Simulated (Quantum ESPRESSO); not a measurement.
Crystal: Cu3O2.

```xyz
5
Lattice="-2.0230 2.0230 3.6736 2.0230 -2.0230 3.6736 2.0230 2.0230 -3.6736" Properties=species:S:1:pos:R:3 pbc="T T T"
Cu    0.0000    0.0000    0.0000
Cu    0.0000    2.0230    1.8368
Cu    2.0230    0.0000    1.8368
O     0.0000    2.0230    0.0000
O     2.0230    0.0000    0.0000
```

The cell comes from a database or a generator and needn't be the stable form of this composition.

```yaml
Program: Quantum ESPRESSO 7.5
Task: single point
Functional: PBE
Potentials_or_basis: SSSP 1.3 efficiency PBE
Cutoff: 748 eV
Density_cutoff: 5987 eV
k_mesh: 9 × 9 × 9
Occupations: fermi-dirac, width 0.05 eV
Spin: no spin polarisation
```

On this cell: pressure 0.5 GPa; largest force under 0.003 eV/Å; band gap on the k mesh none (metal or under the smearing width).

The same run follows on a disturbed copy (atoms moved at random, drawn with an rms of 0.05 Å):

```
Cu O
1.0
    -2.02298    2.02298    3.67362
     2.02298   -2.02298    3.67362
     2.02298    2.02298   -3.67362
Cu O
3 2
Direct
  0.00865 0.01412 0.02382
  0.73048 0.24780 0.48821
  0.26341 0.75718 0.50910
  0.50493 0.99627 0.50101
  0.00846 0.50308 0.50020
```

Question: What changes?

Answer: The energy (extrapolated to zero smearing) moves by +17.0 meV/atom; pressure 1.4 GPa; largest force 1.329 eV/Å; band gap on the k mesh none (metal or under the smearing width).

Forces in eV/Å, atoms in the order of the input:
```
Cu  -0.606 -0.246  0.020
Cu   0.021  0.192  1.315
Cu   0.034 -0.046 -0.684
O    0.046  0.113  0.032
O    0.505 -0.013 -0.683
```

Stress tensor (GPa, compression positive):
```
 0.36 -0.09  0.11
-0.09  1.76  0.16
 0.11  0.16  1.95
```

Caveats: an odd number of electrons without spin polarisation forces a metal; a magnetic or distorted state may lie lower; the run has no spin polarisation; semilocal functionals often make such compounds metallic where correlation or magnetic order opens a gap, which also shifts bond lengths.

Of two timed runs behind this (PBE single point; inputs of 5 atoms), the shorter needed 2.3 min of wall time and the longer 9.6 min, on one thread of AMD EPYC 7R43 (Zen 3). Launch command: `OMP_NUM_THREADS=1 pw.x -in pw.in > pw.out`. The hosts were shared with other jobs.
